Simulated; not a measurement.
# TaN: response to strain, part 2 of 2

TaN is deformed so: equal xy, yz and zx engineering shear strains of +1 %. What stress and forces result, by LAPW, PAW and all-electron datasets made for the crystal?

DFT LDA; a database cell (COD). «Crystal datasets» are all-electron PAW datasets made for this crystal.

### Step 5. Datasets made for this crystal

Input file input.yaml:

```yaml
crystal:
  lattice:
    - [5.1849992558, 0.0259249963, 0.0259249963]
    - [-2.5700479225, 4.477378576, 0.0094892072]
    - [0.01454, 0.01454, 2.908]
  atoms:
    - { symbol: Ta, position: [0.0, 0.0, 0.0] }
    - { symbol: Ta, position: [0.3333333333, 0.6666666667, 0.5] }
    - { symbol: Ta, position: [0.6666666667, 0.3333333333, 0.5] }
    - { symbol: "N", position: [0.5, 0.0, 0.0] }
    - { symbol: "N", position: [0.5, 0.5, 0.0] }
    - { symbol: "N", position: [0.0, 0.5, 0.0] }
kpoints:
  mp_grid: { grid: [5, 5, 8] }
scf:
  occupations: { method: fermi_dirac, width: 0.03 }
hamiltonian:
  xc: lda
  pseudopotentials: { kind: all_electron, datasets: crystal }
output:
  forces: true
  stress: true
  eigenvalues: true
  efg: { contact_densities: true }
```

Started as:

```
dft run input.yaml --threads 2 --pin off --max-ram 8192MiB --backend cpu --events-out ev --progress --plain --runs-dir out
```

Standard output:

```text
hamiltonian.pseudopotentials.datasets: crystal makes datasets for this crystal and solves the spheres of its atoms anew in each pass: cutoff 500.0 eV, the density's 2000.0 eV; for an error of 0.50 meV an atom under PBE, 3.0 meV for the cell; an energy difference from a run of another recipe may be off by several times the error for the cell, under r2SCAN by more, where some 0.1 meV an atom stays at smaller errors; N in spheres of 0.847 Å, 5 of its electrons in bands; Ta in spheres of 1.222 Å, 27 of its electrons in bands
band count auto-derived: 64 (N_el = 96.0; filled up to band 48; 58 by the electrons, moments and atoms)
Ta: output.efg is read without spin–orbit coupling, which moves field gradients at and beside such atoms by some per cent and up to a factor of two; PAW files take it under magnetization.noncollinear and magnetization.spin_orbit
Engine: dft
Pseudopotentials: kind: all_electron
Pseudopotential: Ta, paw, valence charge 27, recommended cutoff 500 eV (normal), Koelling and Harmon's equation, gaussian nucleus
Pseudopotential: N, paw, valence charge 5, recommended cutoff 500 eV (normal), Koelling and Harmon's equation, gaussian nucleus
Functional definition: SPW92
  exchange = slater_x
  correlation = pw_c
Crystal: 6 atoms, lattice volume = 67.700 Å³
Basis set: ecut = 500 eV, 1743 PW (Γ)
Bands: 64, of which v1, the nominal top of the filled ones, is band 48 counted from 1 (47 counted from 0)
Symmetry: 2 space group operations
Space group: P-1 (ITA 2), of the structure as read, at distance tolerance 4.1e-5 Å
k-points: 101 of 200
Non-local potential: Ta, projectors of the file, l = 0: 2, l = 1: 2, l = 2: 1, l = 3: 2
Non-local potential: N, projectors of the file, l = 0: 1, l = 1: 1
PAW form: soft (Blöchl's): semilocal exchange-correlation on the pseudo side does not see the compensation charge
PAW one-centre angular grid: Ta, 590 points (default); XC on its mesh's 1785 points in the sphere
PAW one-centre angular grid: N, 110 points (default); XC on its mesh's 1901 points in the sphere
Initial density: superposition of atomic densities (neutral atoms: chi_scale 0, normalization atom)
Initial wavefunctions: pseudopotential atomic-orbital guess
Functional: x = slater, c = lda
iter 1 solved again at ethr=4.00e-2 eV; its pass at ethr=1.00e-1 eV (dr2=3.84e1 eV) is discarded
SCF iter   1: F=—  HF=-1277414.507405 eV  |F-HF|=—  |Δ(HF+E_count)|=         —  Δρ=2.14e-1  dr2=3.75e1  ethr=4.00e-2  ⟨swp⟩=2.0  Hψ=30578  notcnv=0
preconditioner: auto → Kerker (q_TF=auto, 2.892 Å⁻¹)  [metal: Δε(μ)=0.050 eV  Ē_g=23.262 eV  σ=0.030 eV  W_gap=0.38  n_scr=32 (ndim 8)  ℏωp=42.8 eV  f_vac=0.000  D(μ)=1.01/eV (n_scr^D=6)]
SCF iter   2: F=—  HF=-1277406.111002 eV  |F-HF|=—  |Δ(HF+E_count)|=    8.40e0  Δρ=7.25e-2  dr2=4.66e0  ethr=3.91e-2  ⟨swp⟩=3.0  Hψ=13879  notcnv=0  defer=2
SCF iter   3: F=—  HF=-1277404.732932 eV  |F-HF|=—  |Δ(HF+E_count)|=    1.38e0  Δρ=3.57e-2  dr2=5.32e-1  ethr=4.85e-3  ⟨swp⟩=3.4  Hψ=14847  notcnv=0
SCF iter   4: F=—  HF=-1277404.643711 eV  |F-HF|=—  |Δ(HF+E_count)|=   8.92e-2  Δρ=1.47e-2  dr2=6.92e-2  ethr=5.54e-4  ⟨swp⟩=3.0  Hψ=15848  notcnv=0
iter 5 solved again at ethr=6.14e-6 eV; its pass at ethr=7.21e-5 eV (dr2=5.90e-3 eV) is discarded
SCF iter   5: F=—  HF=-1277404.640635 eV  |F-HF|=—  |Δ(HF+E_count)|=   3.08e-3  Δρ=3.49e-3  dr2=5.92e-3  ethr=6.14e-6  ⟨swp⟩=2.0  Hψ=27183  notcnv=0
SCF iter   6: F=—  HF=-1277404.637098 eV  |F-HF|=—  |Δ(HF+E_count)|=   3.54e-3  Δρ=1.26e-3  dr2=5.91e-4  ethr=6.14e-6  ⟨swp⟩=3.0  Hψ=11641  notcnv=0
SCF iter   7: F=—  HF=-1277404.636865 eV  |F-HF|=—  |Δ(HF+E_count)|=   2.32e-4  Δρ=2.84e-4  dr2=9.40e-5  ethr=6.16e-7  ⟨swp⟩=3.0  Hψ=13547  notcnv=0
SCF iter   8: F=—  HF=-1277404.636858 eV  |F-HF|=—  |Δ(HF+E_count)|=   7.74e-6  Δρ=1.01e-4  dr2=7.60e-6  ethr=9.79e-8  ⟨swp⟩=2.2  Hψ=11348  notcnv=0
SCF iter   9: F=—  HF=-1277404.636856 eV  |F-HF|=—  |Δ(HF+E_count)|=   1.34e-6  Δρ=4.83e-5  dr2=2.39e-6  ethr=7.92e-9  ⟨swp⟩=3.0  Hψ=12674  notcnv=0
SCF iter  10: F=—  HF=-1277404.636854 eV  |F-HF|=—  |Δ(HF+E_count)|=   2.00e-6  Δρ=2.43e-5  dr2=4.98e-7  ethr=2.49e-9  ⟨swp⟩=3.0  Hψ=13739  notcnv=0
SCF iter  11: F=-1277404.636854 eV  HF=-1277404.636854 eV  |F-HF|=3.63e-8  |Δ(HF+E_count)|=   1.56e-7  Δρ=6.89e-6  dr2=5.67e-8  ethr=5.19e-10  ⟨swp⟩=3.0  Hψ=11987  notcnv=0
SCF 1 converged in 11 iterations: F = -1277404.636854 eV  dr2 = 5.67e-8
  Residual-converged pass: ⟨swp⟩=3.4  Hψ=11437  notcnv=0  max |occ|·‖R‖ = 6.6e-6 eV (tolerance 6.7e-6 eV)  dr2=5.73e-8  dr2_onsite=1.79e-8  max |Δocc| = 1.3e-9
SCF converged after 11 iterations
Free energy (F): -1277404.636854 eV
Harris-Foulkes:  -1277404.636854 eV  (|F-HF|=3.63e-8)
Internal energy: -1277404.632918 eV  (E = F + TS)
E sigma→0 (E₀):  -1277404.634886 eV
Entropy (-TS):   -0.003937 eV (-0.656 meV/atom)
Past the cutoff: the bands carry plane waves up to 1.75 times it, of which those up to 1.5 times it add -0.000409 eV an atom, each by itself; the spheres take 0.000269 eV an atom off the energy for waves past 1.75 times it
By the cutoff:   a pressure is off by up to 0.009 GPa (1.2 times the spheres' own share and the shells' term, over an atom's volume, and 0.004 GPa: a bound that held against runs at twice the plane waves)
Past the cutoffs: a stress includes 0.0023 GPa for waves and charges beyond them, in addition to the slope of what the spheres take
In the spheres:  the bands' charges fall short by 4.7e-7 e at most (sound up to 1e-3)
Fermi energy:    24.289558 eV
--- Per-component energies (eV) ---
  The terms above E_closure are by the made datasets' own strengths, without shells solved beside the bands.
--- Forces (eV/Å), atoms counted from 1 ---
  atom   1  Ta     0.00000000     0.00000000     0.00000000
  atom   2  Ta    -0.12087657    -0.00026661     0.00534645
  atom   3  Ta     0.12087657     0.00026661    -0.00534645
  atom   4  N      0.00000000     0.00000000     0.00000000
  atom   5  N      0.00000000     0.00000000     0.00000000
  atom   6  N      0.00000000     0.00000000     0.00000000
  max |Σ_I F_I| component: 0.00e0 eV/Å
--- Stress (GPa, compression-positive) ---
       -3.816603      -1.097625      -1.985421
       -1.097625      -3.717495      -1.985087
       -1.985421      -1.985087      -6.489681
  P = ⅓ Tr σ = -4.6746 GPa (-46.746 kbar)
--- PAW observables at the nuclei: V_zz in 10²¹ V/m², potentials from the cell's mean, atoms counted from 1 ---
  atom   1  Ta V_zz =   -45.939740   η = 0.0420   by run symmetry: allowed
            electrostatic potential = -14493.630080 V   contact ρ = 8119492.322716 e/Å³
  atom   2  Ta V_zz =   -35.758459   η = 0.0530   by run symmetry: allowed
            electrostatic potential = -14493.614379 V   contact ρ = 8119542.059805 e/Å³
  atom   3  Ta V_zz =   -35.758459   η = 0.0530   by run symmetry: allowed
            electrostatic potential = -14493.614379 V   contact ρ = 8119542.059805 e/Å³
  atom   4  N  V_zz =    +3.029748   η = 0.7634   by run symmetry: allowed
            electrostatic potential = -526.632311 V   contact ρ = 1391.187289 e/Å³
  atom   5  N  V_zz =    +3.060165   η = 0.7630   by run symmetry: allowed
            electrostatic potential = -526.643485 V   contact ρ = 1391.223368 e/Å³
  atom   6  N  V_zz =    +2.993261   η = 0.7634   by run symmetry: allowed
            electrostatic potential = -526.621421 V   contact ρ = 1391.157084 e/Å³
--- Band table (eV; the first three rows and the last of 101) ---
  k-point 0: bands = ["-44.8905", "-44.8418", "-44.5009", "-11.8240", "-11.8153", "-11.4198", "-11.4149", "-11.2222", "-11.0827", "-11.0601", "-11.0526", "-10.3168", "3.2931", "3.3212", "3.3324", "3.3329", "3.3469", "3.3473", "3.3558", "3.3558", "3.3593", "3.3609", "3.3654", "3.3669", "3.4077", "3.4285", "3.5019", "3.5022", "3.6002", "3.6009", "3.6331", "3.6345", "3.6836", "6.0466", "9.3690", "9.4012", "13.9993", "17.0667", "17.1511", "18.0624", "18.1092", "18.7136", "21.1266", "21.2639", "21.3190", "21.7929", "22.1928", "22.9221", "23.0648", "25.0393", "25.0528", "25.4978", "26.4510", "26.4807", "27.3467", "27.4938", "27.5358", "27.9436"]
  k-point 1: bands = ["-44.8835", "-44.8350", "-44.4953", "-11.8009", "-11.7924", "-11.3972", "-11.3906", "-11.3681", "-11.2146", "-11.0570", "-11.0499", "-10.4162", "3.2971", "3.3215", "3.3294", "3.3294", "3.3524", "3.3530", "3.3556", "3.3567", "3.3620", "3.3636", "3.3663", "3.3680", "3.4001", "3.4205", "3.5019", "3.5024", "3.5992", "3.5999", "3.6369", "3.6382", "3.6763", "6.3979", "9.2045", "9.2325", "14.5723", "17.0725", "17.1522", "17.9557", "18.0014", "18.5547", "20.4871", "20.5380", "21.1147", "21.8662", "22.8561", "23.2729", "23.4002", "24.9833", "24.9849", "25.6700", "26.7211", "26.7370", "27.3039", "27.3219", "27.5217", "28.6385"]
  k-point 2: bands = ["-44.8665", "-44.8185", "-44.4820", "-11.7447", "-11.7364", "-11.7094", "-11.5222", "-11.3350", "-11.3283", "-11.0526", "-11.0469", "-10.6501", "3.3042", "3.3177", "3.3204", "3.3251", "3.3542", "3.3559", "3.3570", "3.3591", "3.3687", "3.3695", "3.3806", "3.3831", "3.3832", "3.4028", "3.5020", "3.5028", "3.5967", "3.5975", "3.6459", "3.6473", "3.6597", "7.3058", "8.8118", "8.8305", "16.0732", "16.8755", "16.9401", "17.4176", "17.8180", "17.8590", "19.7284", "19.7813", "22.0552", "22.2704", "23.5260", "23.5443", "24.0344", "24.1331", "24.5732", "26.1340", "27.2926", "27.3105", "27.7076", "27.7616", "27.9743", "29.9773"]
  k-point 100: bands = ["-44.8721", "-44.8461", "-44.4957", "-11.8410", "-11.7323", "-11.4375", "-11.3395", "-11.3108", "-11.2499", "-11.0968", "-11.0700", "-10.4164", "3.3129", "3.3253", "3.3311", "3.3350", "3.3450", "3.3476", "3.3502", "3.3546", "3.3554", "3.3627", "3.3654", "3.3699", "3.4064", "3.4167", "3.5006", "3.5026", "3.5994", "3.6001", "3.6364", "3.6379", "3.6762", "7.0142", "8.3894", "9.2543", "15.7251", "15.9847", "17.4205", "17.9001", "18.4912", "18.5591", "18.7841", "19.5843", "20.5338", "21.5537", "23.4527", "23.8872", "25.2231", "25.2499", "25.6535", "26.3774", "26.8210", "26.9775", "27.3173", "28.0133", "28.0953", "28.1841"]
```

It took 2.2 min on 2 threads of Intel Xeon Platinum 8375C at 2.90GHz (Ice Lake), shared host; peak memory 2.1 GiB.

Result: pressure -4.67 GPa; no gap; largest force 0.121 eV/Å; Vzz Ta1 -45.9 (η = 0.04), Ta2 -35.8 (η = 0.05), N4 3.03 (η = 0.76), N5 3.06 (η = 0.76) (10²¹ V/m²).

### Step 6. Stress and forces compared

Stress (GPa, compression positive):

| method | xx | yy | zz | yz | xz | xy |
| --- | --- | --- | --- | --- | --- | --- |
| LAPW | -3.81 | -3.72 | -6.49 | -1.99 | -1.99 | -1.10 |
| PAW | -3.81 | -3.71 | -6.37 | -2.00 | -2.00 | -1.10 |
| crystal datasets | -3.82 | -3.72 | -6.49 | -1.99 | -1.99 | -1.10 |

Forces (eV/Å):

| atom | LAPW x | LAPW y | LAPW z | PAW x | PAW y | PAW z | crystal datasets x | crystal datasets y | crystal datasets z |
| --- | --- | --- | --- | --- | --- | --- | --- | --- | --- |
| Ta1 | 0.000 | 0.000 | 0.000 | 0.000 | 0.000 | 0.000 | 0.000 | 0.000 | 0.000 |
| Ta2 | -0.121 | 0.000 | 0.005 | -0.122 | 0.000 | 0.005 | -0.121 | 0.000 | 0.005 |
| Ta3 | 0.121 | 0.000 | -0.005 | 0.122 | 0.000 | -0.005 | 0.121 | 0.000 | -0.005 |
| N4 | 0.000 | 0.000 | 0.000 | 0.000 | 0.000 | 0.000 | 0.000 | 0.000 | 0.000 |
| N5 | 0.000 | 0.000 | 0.000 | 0.000 | 0.000 | 0.000 | 0.000 | 0.000 | 0.000 |
| N6 | 0.000 | 0.000 | 0.000 | 0.000 | 0.000 | 0.000 | 0.000 | 0.000 | 0.000 |

| method | pressure (GPa) | largest force (eV/Å) | Vzz Ta1 (10²¹ V/m²) | Vzz Ta2 (10²¹ V/m²) | Vzz N4 (10²¹ V/m²) | SCF cycles, all passes |
| --- | --- | --- | --- | --- | --- | --- |
| LAPW | -4.67 | 0.121 | – | – | – | 12 |
| PAW | -4.63 | 0.122 | -45.61 | -38.67 | 3.00 | 7 |
| crystal datasets | -4.67 | 0.121 | -45.94 | -35.76 | 3.03 | 11 |

### Step 7. Results

This closing draws on all 2 parts.

| quantity | value |
| --- | --- |
| pressure | LAPW -4.67, PAW -4.63, crystal datasets -4.67 GPa |
| largest shear or deviatoric stress (LAPW) | 1.99 GPa |

What this shows: The largest part of the stress beyond the pressure is 1.99 GPa in size; the atoms are carried along and not relaxed. No run of the undeformed cell stands beside it, so the pressure holds what the given cell had before the change. PAW: stress within 0.12 GPa of LAPW, forces within 1 meV/Å. Crystal datasets: stress within 0.01 GPa of LAPW, forces within 1 meV/Å. Spin-orbit coupling is left out, though the cell holds Ta; in elements this heavy it can shift bands and gaps by tenths of an eV.
